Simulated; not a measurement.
# C: a frozen normal mode, part 2 of 2

Aim: for C, trace the energy along mode 15.

DFT PBE, scalar-relativistic, plane waves, PAW. The steps go on from the part before.

## (11) x = -0.225 Å

A COD entry behind a cell of this session may itself be a prediction, so a difference from it is no test against experiment.

Contents of input.yaml:

```yaml
crystal:
  lattice:
    - [2.5180184915, 0.0, 0.0]
    - [-1.2590092457, 2.1806679808, 0.0]
    - [0.0, 0.0, 8.3045881819]
  atoms:
    - { symbol: C, position: [-0.0996636411, -0.0729588489, 0.0929681641] }
    - { symbol: C, position: [0.0996636411, 0.0729588489, 0.5929681641] }
    - { symbol: C, position: [-0.0996636411, -0.0729588489, 0.4070318359] }
    - { symbol: C, position: [0.0996636411, 0.0729588489, 0.9070318359] }
    - { symbol: C, position: [0.4130556946, 0.7250274856, 0.1555285626] }
    - { symbol: C, position: [0.5869443054, 0.2749725144, 0.6555285626] }
    - { symbol: C, position: [0.4130556946, 0.7250274856, 0.3444714374] }
    - { symbol: C, position: [0.5869443054, 0.2749725144, 0.8444714374] }
basis:
  ecutwfc: 420
kpoints:
  mp_grid: { grid: [12, 12, 4] }
hamiltonian:
  xc: pbe
scf:
  occupations: { method: gaussian, width: 0.05 }
output:
  forces: true
  stress: true
  eigenvalues: true
```

On the command line:

```bash
$ dft run input.yaml --threads 2 --pin off --max-ram 5120MiB --backend cpu --events-out ev --progress --plain --runs-dir out
```

Output, shortened:

```text
[...]
SCF converged after 6 iterations
Free energy (F): -1993.206985 eV
[...]
E sigma→0 (E₀):  -1993.206695 eV
Entropy (-TS):   -0.000580 eV (-0.073 meV/atom)
Fermi energy:    14.322021 eV
[...]
--- Forces (eV/Å), atoms counted from 1 ---
  atom   1  C     17.60478589     8.83910676    -8.02828110
  atom   2  C    -17.60478589    -8.83910676    -8.02828110
  atom   3  C     17.60478589     8.83910676     8.02828110
  atom   4  C    -17.60478589    -8.83910676     8.02828110
  atom   5  C    -15.23427491    -7.00581203     7.66410219
  atom   6  C     15.23427491     7.00581203     7.66410219
  atom   7  C    -15.23427491    -7.00581203    -7.66410219
  atom   8  C     15.23427491     7.00581203    -7.66410219
[...]
--- Stress (GPa, compression-positive) ---
      126.727970      65.923419       0.000000
       65.923409      78.665258       0.000000
        0.000000       0.000000      40.164178
  P = ⅓ Tr σ = 81.8525 GPa (818.525 kbar)
--- Band table (eV; the first three rows and the last of 222) ---
  k-point 0: bands = ["-8.6242", "-7.0394", "-6.9917", "-3.5422", "-0.3299", "4.8893", "5.1594", "6.8763", "8.5837", "8.8779", "10.4532", "13.5610", "13.7043", "14.3991", "14.4119", "14.8487", "15.6550", "16.5960", "17.2964", "17.4835", "17.6249", "18.2684", "18.3378", "19.5550"]
[...]
```

Wall time 13 s (2 threads of Intel Xeon at 2.50GHz (Skylake/Cascade Lake), shared host); peak memory 0.47 GiB.

## (12) x = 0.150 Å

Contents of input.yaml:

```yaml
crystal:
  lattice:
    - [2.5180184915, 0.0, 0.0]
    - [-1.2590092457, 2.1806679808, 0.0]
    - [0.0, 0.0, 8.3045881819]
  atoms:
    - { symbol: C, position: [0.0664424274, 0.0486392326, 0.0929681641] }
    - { symbol: C, position: [-0.0664424274, -0.0486392326, 0.5929681641] }
    - { symbol: C, position: [0.0664424274, 0.0486392326, 0.4070318359] }
    - { symbol: C, position: [-0.0664424274, -0.0486392326, 0.9070318359] }
    - { symbol: C, position: [0.2801850925, 0.627759454, 0.1555285626] }
    - { symbol: C, position: [0.7198149075, 0.372240546, 0.6555285626] }
    - { symbol: C, position: [0.2801850925, 0.627759454, 0.3444714374] }
    - { symbol: C, position: [0.7198149075, 0.372240546, 0.8444714374] }
basis:
  ecutwfc: 420
kpoints:
  mp_grid: { grid: [12, 12, 4] }
hamiltonian:
  xc: pbe
scf:
  occupations: { method: gaussian, width: 0.05 }
output:
  forces: true
  stress: true
  eigenvalues: true
```

On the command line:

```bash
$ dft run input.yaml --threads 2 --pin off --max-ram 5120MiB --backend cpu --events-out ev --progress --plain --runs-dir out
```

Output, shortened:

```text
Warning: RAYON_NUM_THREADS=2 ignored (pool sized by the plan → 2); use --threads N
[...]
Pseudopotentials: kind: paw
Pseudopotential: C, paw, valence charge 4, recommended cutoff 420 eV (normal), C.paw
Functional definition: PBE
[...]
Crystal: 8 atoms, lattice volume = 45.600 Å³
Basis set: ecut = 420 eV, 909 PW (Γ), exchange–correlation on 36×36×120 points (8 copies of the dense FFT grid, shifted against one another)
Bands: 24, of which v1, the nominal top of the filled ones, is band 16 counted from 1 (15 counted from 0)
Symmetry: 4 space group operations
Space group: P21/m (ITA 11), of the structure as read, at distance tolerance 3.6e-5 Å
k-points: 222 of 576
[...]
SCF iter   1: F=—  HF=-2002.441327 eV  |F-HF|=—  |Δ(HF+E_count)|=         —  Δρ=4.13e-3  dr2=2.93e-3  ethr=1.77e-3  ⟨swp⟩=6.2  Hψ=26504  notcnv=0  defer=35
[...]
SCF iter   6: F=-2002.443154 eV  HF=-2002.443154 eV  |F-HF|=1.08e-9  |Δ(HF+E_count)|=   7.87e-9  Δρ=2.00e-6  dr2=7.72e-10  ethr=7.30e-11  ⟨swp⟩=6.0  Hψ=21048  notcnv=0
[...]
SCF converged after 6 iterations
Free energy (F): -2002.443154 eV
[...]
E sigma→0 (E₀):  -2002.443046 eV
Entropy (-TS):   -0.000215 eV (-0.027 meV/atom)
Fermi energy:    15.829550 eV
[...]
--- Forces (eV/Å), atoms counted from 1 ---
  atom   1  C     -3.27116648    -6.55933568    -2.47547850
  atom   2  C      3.27116648     6.55933568    -2.47547850
  atom   3  C     -3.27116648    -6.55933568     2.47547850
  atom   4  C      3.27116648     6.55933568     2.47547850
  atom   5  C      2.10413179     5.14966228     2.15250942
  atom   6  C     -2.10413179    -5.14966228     2.15250942
  atom   7  C      2.10413179     5.14966228    -2.15250942
  atom   8  C     -2.10413179    -5.14966228    -2.15250942
[...]
--- Stress (GPa, compression-positive) ---
       22.423732       8.620403       0.000000
        8.620410      35.023185       0.000000
        0.000000       0.000000       6.002415
  P = ⅓ Tr σ = 21.1498 GPa (211.498 kbar)
--- Band table (eV; the first three rows and the last of 222) ---
[... band rows left out ...]
[...]
```

Run time: 13 s. Hardware: 2 threads of Intel Xeon at 2.50GHz (Skylake/Cascade Lake), shared host; peak memory 0.47 GiB.

## (13) Changing settings: xc_grid 4

input.yaml: that of step 12 with these lines changed.

```diff
@@ -16,2 +16,3 @@
   ecutwfc: 420
+  xc_grid: 4
 kpoints:
@@ -24,3 +25,3 @@
   forces: true
+  eigenvalues: true
   stress: true
-  eigenvalues: true
```

On the command line:

```bash
$ dft run input.yaml --threads 2 --pin off --max-ram 5120MiB --backend cpu --events-out ev --progress --plain --runs-dir out
```

Output, shortened:

```text
Warning: RAYON_NUM_THREADS=2 ignored (pool sized by the plan → 2); use --threads N
[...]
Pseudopotentials: kind: paw
Pseudopotential: C, paw, valence charge 4, recommended cutoff 420 eV (normal), C.paw
Functional definition: PBE
[...]
Crystal: 8 atoms, lattice volume = 45.600 Å³
Basis set: ecut = 420 eV, 909 PW (Γ), exchange–correlation on 72×72×240 points (64 copies of the dense FFT grid, shifted against one another)
Bands: 24, of which v1, the nominal top of the filled ones, is band 16 counted from 1 (15 counted from 0)
Symmetry: 4 space group operations
Space group: P21/m (ITA 11), of the structure as read, at distance tolerance 3.6e-5 Å
k-points: 222 of 576
[...]
SCF iter   1: F=—  HF=-2002.441382 eV  |F-HF|=—  |Δ(HF+E_count)|=         —  Δρ=4.13e-3  dr2=2.93e-3  ethr=1.77e-3  ⟨swp⟩=6.2  Hψ=26504  notcnv=0  defer=35
[...]
SCF iter   6: F=-2002.443201 eV  HF=-2002.443201 eV  |F-HF|=1.09e-9  |Δ(HF+E_count)|=   8.02e-9  Δρ=2.00e-6  dr2=7.71e-10  ethr=7.31e-11  ⟨swp⟩=5.9  Hψ=21017  notcnv=0
[...]
SCF converged after 6 iterations
Free energy (F): -2002.443201 eV
[...]
E sigma→0 (E₀):  -2002.443093 eV
Entropy (-TS):   -0.000215 eV (-0.027 meV/atom)
Fermi energy:    15.829553 eV
[...]
--- Forces (eV/Å), atoms counted from 1 ---
  atom   1  C     -3.27116658    -6.55933466    -2.47547795
  atom   2  C      3.27116658     6.55933466    -2.47547795
  atom   3  C     -3.27116658    -6.55933466     2.47547795
  atom   4  C      3.27116658     6.55933466     2.47547795
  atom   5  C      2.10413248     5.14966194     2.15250882
  atom   6  C     -2.10413248    -5.14966194     2.15250882
  atom   7  C      2.10413248     5.14966194    -2.15250882
  atom   8  C     -2.10413248    -5.14966194    -2.15250882
[...]
--- Stress (GPa, compression-positive) ---
       22.423916       8.620388       0.000000
        8.620394      35.023395       0.000000
        0.000000       0.000000       6.002629
  P = ⅓ Tr σ = 21.1500 GPa (211.500 kbar)
--- Band table (eV; the first three rows and the last of 222) ---
[... band rows left out ...]
[...]
```

It took 15 s on 2 threads of Intel Xeon at 2.50GHz (Skylake/Cascade Lake), shared host; peak memory 0.52 GiB.

| run | ending | energy change | pressure (GPa) | gap (eV) | force (eV/Å) | cycles | time |
| --- | --- | --- | --- | --- | --- | --- | --- |
| step 12 | converged | 0 | 21.1 | 0.00 | 7.74 | 6 | 13 s |
| variant | converged | 0.0 meV/atom | 21.1 | 0.00 | 7.74 | 6 | 15 s |

Changing the numerical grids hardly moves the energy: 0.0 meV/atom.

## (14) At x = -0.075 Å

Contents of input.yaml:

```yaml
crystal:
  lattice:
    - [2.5180184915, 0.0, 0.0]
    - [-1.2590092457, 2.1806679808, 0.0]
    - [0.0, 0.0, 8.3045881819]
  atoms:
    - { symbol: C, position: [-0.0332212137, -0.0243196163, 0.0929681641] }
    - { symbol: C, position: [0.0332212137, 0.0243196163, 0.5929681641] }
    - { symbol: C, position: [-0.0332212137, -0.0243196163, 0.4070318359] }
    - { symbol: C, position: [0.0332212137, 0.0243196163, 0.9070318359] }
    - { symbol: C, position: [0.3599074538, 0.686120273, 0.1555285626] }
    - { symbol: C, position: [0.6400925462, 0.313879727, 0.6555285626] }
    - { symbol: C, position: [0.3599074538, 0.686120273, 0.3444714374] }
    - { symbol: C, position: [0.6400925462, 0.313879727, 0.8444714374] }
basis:
  ecutwfc: 420
kpoints:
  mp_grid: { grid: [12, 12, 4] }
hamiltonian:
  xc: pbe
scf:
  occupations: { method: gaussian, width: 0.05 }
output:
  forces: true
  stress: true
  eigenvalues: true
```

On the command line:

```bash
$ dft run input.yaml --threads 2 --pin off --max-ram 5120MiB --backend cpu --events-out ev --progress --plain --runs-dir out
```

Output, shortened:

```text
Warning: RAYON_NUM_THREADS=2 ignored (pool sized by the plan → 2); use --threads N
[...]
Pseudopotentials: kind: paw
Pseudopotential: C, paw, valence charge 4, recommended cutoff 420 eV (normal), C.paw
Functional definition: PBE
[...]
Crystal: 8 atoms, lattice volume = 45.600 Å³
Basis set: ecut = 420 eV, 909 PW (Γ), exchange–correlation on 36×36×120 points (8 copies of the dense FFT grid, shifted against one another)
Bands: 24, of which v1, the nominal top of the filled ones, is band 16 counted from 1 (15 counted from 0)
Symmetry: 4 space group operations
Space group: P21/m (ITA 11), of the structure as read, at distance tolerance 3.6e-5 Å
k-points: 222 of 576
[...]
SCF iter   1: F=—  HF=-2005.063116 eV  |F-HF|=—  |Δ(HF+E_count)|=         —  Δρ=3.53e-3  dr2=2.90e-3  ethr=1.77e-3  ⟨swp⟩=6.0  Hψ=26060  notcnv=0  defer=65
[...]
SCF iter   6: F=-2005.063610 eV  HF=-2005.063610 eV  |F-HF|=4.10e-10  |Δ(HF+E_count)|=   9.71e-9  Δρ=1.28e-6  dr2=2.56e-10  ethr=2.62e-11  ⟨swp⟩=5.6  Hψ=19395  notcnv=0
[...]
SCF converged after 6 iterations
Free energy (F): -2005.063610 eV
[...]
E sigma→0 (E₀):  -2005.063610 eV
Fermi energy:    16.028956 eV
[...]
--- Forces (eV/Å), atoms counted from 1 ---
  atom   1  C      4.34055030     3.50127813    -0.75839558
  atom   2  C     -4.34055030    -3.50127813    -0.75839558
  atom   3  C      4.34055030     3.50127813     0.75839558
  atom   4  C     -4.34055030    -3.50127813     0.75839558
  atom   5  C     -3.57013421    -2.79864890     0.66626927
  atom   6  C      3.57013421     2.79864890     0.66626927
  atom   7  C     -3.57013421    -2.79864890    -0.66626927
  atom   8  C      3.57013421     2.79864890    -0.66626927
[...]
--- Stress (GPa, compression-positive) ---
       13.431994       7.579067       0.000000
        7.579064       5.185760       0.000000
        0.000000       0.000000       3.265763
  P = ⅓ Tr σ = 7.2945 GPa (72.945 kbar)
--- Band table (eV; the first three rows and the last of 222) ---
[... band rows left out ...]
[...]
```

Run time: 13 s. Hardware: 2 threads of Intel Xeon at 2.50GHz (Skylake/Cascade Lake), shared host; peak memory 0.47 GiB.

## (15) Changed: mixing.algorithm broyden, mixing.beta 0.5, n_extra_bands 1

input.yaml: that of step 14 with these lines changed.

```diff
@@ -22,5 +22,7 @@
   occupations: { method: gaussian, width: 0.05 }
+  mixing: { algorithm: broyden, beta: 0.5 }
+  n_extra_bands: 1
 output:
   forces: true
+  eigenvalues: true
   stress: true
-  eigenvalues: true
```

On the command line:

```bash
$ dft run input.yaml --threads 2 --pin off --max-ram 5120MiB --backend cpu --events-out ev --progress --plain --runs-dir out
```

Output, shortened:

```text
Warning: RAYON_NUM_THREADS=2 ignored (pool sized by the plan → 2); use --threads N
scf.n_extra_bands = 1 over 16 filled bands (N_el = 32.0): the run solves 17 bands
[...]
Pseudopotentials: kind: paw
Pseudopotential: C, paw, valence charge 4, recommended cutoff 420 eV (normal), C.paw
Functional definition: PBE
[...]
Crystal: 8 atoms, lattice volume = 45.600 Å³
Basis set: ecut = 420 eV, 909 PW (Γ), exchange–correlation on 36×36×120 points (8 copies of the dense FFT grid, shifted against one another)
Bands: 17, of which v1, the nominal top of the filled ones, is band 16 counted from 1 (15 counted from 0)
Symmetry: 4 space group operations
Space group: P21/m (ITA 11), of the structure as read, at distance tolerance 3.6e-5 Å
k-points: 222 of 576
[...]
SCF iter   1: F=—  HF=-2005.062837 eV  |F-HF|=—  |Δ(HF+E_count)|=         —  Δρ=3.55e-3  dr2=2.92e-3  ethr=1.77e-3  ⟨swp⟩=5.8  Hψ=20538  notcnv=0
[...]
Free energy (F): -2005.063610 eV
[...]
E sigma→0 (E₀):  -2005.063610 eV
Fermi energy:    16.028951 eV
[...]
--- Forces (eV/Å), atoms counted from 1 ---
  atom   1  C      4.34055727     3.50128364    -0.75838608
  atom   2  C     -4.34055727    -3.50128364    -0.75838608
  atom   3  C      4.34055727     3.50128364     0.75838608
  atom   4  C     -4.34055727    -3.50128364     0.75838608
  atom   5  C     -3.57015260    -2.79866665     0.66623763
  atom   6  C      3.57015260     2.79866665     0.66623763
  atom   7  C     -3.57015260    -2.79866665    -0.66623763
  atom   8  C      3.57015260     2.79866665    -0.66623763
[...]
--- Stress (GPa, compression-positive) ---
       13.431920       7.579079       0.000000
        7.579076       5.185656       0.000000
        0.000000       0.000000       3.266064
  P = ⅓ Tr σ = 7.2945 GPa (72.945 kbar)
--- Band table (eV; the first three rows and the last of 222) ---
  k-point 0: bands = ["-8.2485", "-6.6103", "-6.5261", "-2.6656", "-0.1278", "6.4105", "6.4532", "9.2712", "9.9226", "10.3921", "11.8452", "11.8679", "12.8219", "12.9795", "13.5026", "15.0564", "17.0015"]
[...]
```

It took 14 s on 2 threads of Intel Xeon at 2.50GHz (Skylake/Cascade Lake), shared host; peak memory 0.42 GiB.

| run | ending | energy change | pressure (GPa) | gap (eV) | force (eV/Å) | cycles | time |
| --- | --- | --- | --- | --- | --- | --- | --- |
| step 14 | converged | 0 | 7.3 | 1.95 | 5.63 | 6 | 13 s |
| variant | converged | 0.0 meV/atom | 7.3 | 1.95 | 5.63 | 6 | 14 s |

Energy and cycle count are those of the reference, so the change (mixing and band count) left the result and the number of cycles as they were.

## (16) Point x = 0.263 Å

Contents of input.yaml:

```yaml
crystal:
  lattice:
    - [2.5180184915, 0.0, 0.0]
    - [-1.2590092457, 2.1806679808, 0.0]
    - [0.0, 0.0, 8.3045881819]
  atoms:
    - { symbol: C, position: [0.1162742479, 0.0851186571, 0.0929681641] }
    - { symbol: C, position: [-0.1162742479, -0.0851186571, 0.5929681641] }
    - { symbol: C, position: [0.1162742479, 0.0851186571, 0.4070318359] }
    - { symbol: C, position: [-0.1162742479, -0.0851186571, 0.9070318359] }
    - { symbol: C, position: [0.2403239119, 0.5985790446, 0.1555285626] }
    - { symbol: C, position: [0.7596760881, 0.4014209554, 0.6555285626] }
    - { symbol: C, position: [0.2403239119, 0.5985790446, 0.3444714374] }
    - { symbol: C, position: [0.7596760881, 0.4014209554, 0.8444714374] }
basis:
  ecutwfc: 420
kpoints:
  mp_grid: { grid: [12, 12, 4] }
hamiltonian:
  xc: pbe
scf:
  occupations: { method: gaussian, width: 0.05 }
output:
  forces: true
  stress: true
  eigenvalues: true
```

On the command line:

```bash
$ dft run input.yaml --threads 2 --pin off --max-ram 5120MiB --backend cpu --events-out ev --progress --plain --runs-dir out
```

Output, shortened:

```text
[...]
SCF converged after 6 iterations
Free energy (F): -1997.252577 eV
[...]
E sigma→0 (E₀):  -1997.251934 eV
Entropy (-TS):   -0.001286 eV (-0.161 meV/atom)
Fermi energy:    14.541069 eV
[...]
--- Forces (eV/Å), atoms counted from 1 ---
  atom   1  C     -1.00277204    -9.81214649    -5.62393139
  atom   2  C      1.00277204     9.81214649    -5.62393139
  atom   3  C     -1.00277204    -9.81214649     5.62393139
  atom   4  C      1.00277204     9.81214649     5.62393139
  atom   5  C     -0.74770047     7.45716082     5.40389096
  atom   6  C      0.74770047    -7.45716082     5.40389096
  atom   7  C     -0.74770047     7.45716082    -5.40389096
  atom   8  C      0.74770047    -7.45716082    -5.40389096
[...]
--- Stress (GPa, compression-positive) ---
       63.484162      34.818015       0.000000
       34.818030      80.730154       0.000000
        0.000000       0.000000      17.279021
  P = ⅓ Tr σ = 53.8311 GPa (538.311 kbar)
--- Band table (eV; the first three rows and the last of 222) ---
  k-point 0: bands = ["-8.4730", "-6.8440", "-6.8083", "-3.1724", "-0.1305", "5.5465", "6.1134", "7.0829", "7.2571", "7.9269", "9.0928", "13.1008", "13.5525", "13.7084", "14.7165", "15.1505", "16.2223", "17.8735", "18.2930", "18.5879", "19.0982", "19.7171", "21.0662", "22.2391"]
[...]
```

Run time: 14 s. Hardware: 2 threads of Intel Xeon at 2.50GHz (Skylake/Cascade Lake), shared host; peak memory 0.47 GiB.

## (17) Variant: scf.algorithm direct_min, chi_scale 0.1

input.yaml: that of step 16 with these lines changed.

```diff
@@ -22,5 +22,7 @@
   occupations: { method: gaussian, width: 0.05 }
+  algorithm: direct_min
+  initial_density: { chi_scale: 0.1 }
 output:
   forces: true
+  eigenvalues: true
   stress: true
-  eigenvalues: true
```

On the command line:

```bash
$ dft run input.yaml --threads 2 --pin off --max-ram 5120MiB --backend cpu --events-out ev --progress --plain --runs-dir out
```

Output, shortened:

```text
Warning: RAYON_NUM_THREADS=2 ignored (pool sized by the plan → 2); use --threads N
[...]
Pseudopotentials: kind: paw
Pseudopotential: C, paw, valence charge 4, recommended cutoff 420 eV (normal), C.paw
Functional definition: PBE
[...]
Crystal: 8 atoms, lattice volume = 45.600 Å³
Basis set: ecut = 420 eV, 909 PW (Γ), exchange–correlation on 36×36×120 points (8 copies of the dense FFT grid, shifted against one another)
Bands: 24, of which v1, the nominal top of the filled ones, is band 16 counted from 1 (15 counted from 0)
Symmetry: 4 space group operations
Space group: P21/m (ITA 11), of the structure as read, at distance tolerance 3.6e-5 Å
k-points: 222 of 576
[...]
SCF iter   1: F=—  HF=-2000.348001 eV  |F-HF|=—  |Δ(HF+E_count)|=         —  Δρ=1.64e-1  dr2=8.47e0  ethr=2.65e-2  ⟨swp⟩=2.0  Hψ=28799  notcnv=0
[...]
Free energy (F): -1997.252577 eV
[...]
E sigma→0 (E₀):  -1997.251934 eV
Entropy (-TS):   -0.001286 eV (-0.161 meV/atom)
Fermi energy:    14.541085 eV
[...]
--- Forces (eV/Å), atoms counted from 1 ---
  atom   1  C     -1.00275964    -9.81223365    -5.62397351
  atom   2  C      1.00275964     9.81223365    -5.62397351
  atom   3  C     -1.00275964    -9.81223365     5.62397351
  atom   4  C      1.00275964     9.81223365     5.62397351
  atom   5  C     -0.74771419     7.45721892     5.40390164
  atom   6  C      0.74771419    -7.45721892     5.40390164
  atom   7  C     -0.74771419     7.45721892    -5.40390164
  atom   8  C      0.74771419    -7.45721892    -5.40390164
[...]
--- Stress (GPa, compression-positive) ---
       63.484063      34.817615       0.000000
       34.817631      80.731215       0.000000
        0.000000       0.000000      17.279132
  P = ⅓ Tr σ = 53.8315 GPa (538.315 kbar)
--- Band table (eV; the first three rows and the last of 222) ---
[... band rows left out ...]
[...]
```

Run time: 56 s. Hardware: 2 threads of Intel Xeon at 2.50GHz (Skylake/Cascade Lake), shared host; peak memory 0.8 GiB.

| run | ending | energy change | pressure (GPa) | gap (eV) | force (eV/Å) | cycles | time |
| --- | --- | --- | --- | --- | --- | --- | --- |
| step 16 | converged | 0 | 53.8 | 0.00 | 11.35 | 6 | 14 s |
| variant | converged | 0.0 meV/atom | 53.8 | 0.00 | 11.35 | 7 | 56 s |

The changed solver and start doesn't alter the result here (within 0.5 meV/atom). Cost: 7 SCF cycles against 6, 56 s against 14 s.

## (18) The scan collected

All points in order; energies are free energies above the reference cell:

| x (Å) | ΔE (meV/cell) | force along the mode (eV/Å) | pressure (GPa) | gap on the mesh (eV) |
| --- | --- | --- | --- | --- |
| -0.300 | 24893.3 | 192.367 | 162.4 | 0.00 |
| -0.225 | 13183.1 | 125.113 | 81.9 | 0.00 |
| -0.150 | 5626.8 | 78.338 | 32.5 | 0.00 |
| -0.075 | 1326.5 | 36.589 | 7.3 | 1.95 |
| 0.000 | 0.0 | 0.000 | 0.0 | 4.54 |
| 0.075 | 1121.3 | -28.333 | 5.9 | 1.83 |
| 0.150 | 3946.9 | -44.217 | 21.1 | 0.00 |
| 0.225 | 7416.7 | -46.208 | 42.3 | 0.00 |
| 0.263 | 9137.5 | -45.769 | 53.8 | 0.00 |
| 0.300 | 10845.7 | -45.547 | 65.5 | 0.00 |

Where the gap reads zero, the mesh chosen for the insulator is on the coarse side.

## (19) Results

This closing draws on all 2 parts.

| quantity | value |
| --- | --- |
| harmonic wavenumber of the mode | 1229 cm⁻¹ |
| the same from the force at an amplitude of 0.075 Å | 1222 cm⁻¹ |
| step 6, run with mp_grid.grid [4, 4, 1], pseudopotentials.kind nc, pseudopotentials.accuracy standard, ecutwfc left out (against step 5) | converged; the pressure goes from 42.3 to 44.1 GPa; the largest force goes from 10.07 to 10.00 eV/Å |
| step 9, run with mp_grid.shift [0.5, 0.5, 0.5], occupations.method methfessel_paxton, occupations.width 0.1 (against step 8) | 0.0 meV/atom; the gap on the mesh goes from 1.83 to 2.23 eV |
| step 13, run with xc_grid 4 (against step 12) | 0.0 meV/atom |
| step 15, run with mixing.algorithm broyden, mixing.beta 0.5, n_extra_bands 1 (against step 14) | 0.0 meV/atom |
| step 17, run with scf.algorithm direct_min, chi_scale 0.1 (against step 16) | 0.0 meV/atom |

No sampled point lies below the undisturbed cell. Where forces pass 15 eV/Å atoms stand far too close, the PAW spheres overlap strongly and those numbers are rough.
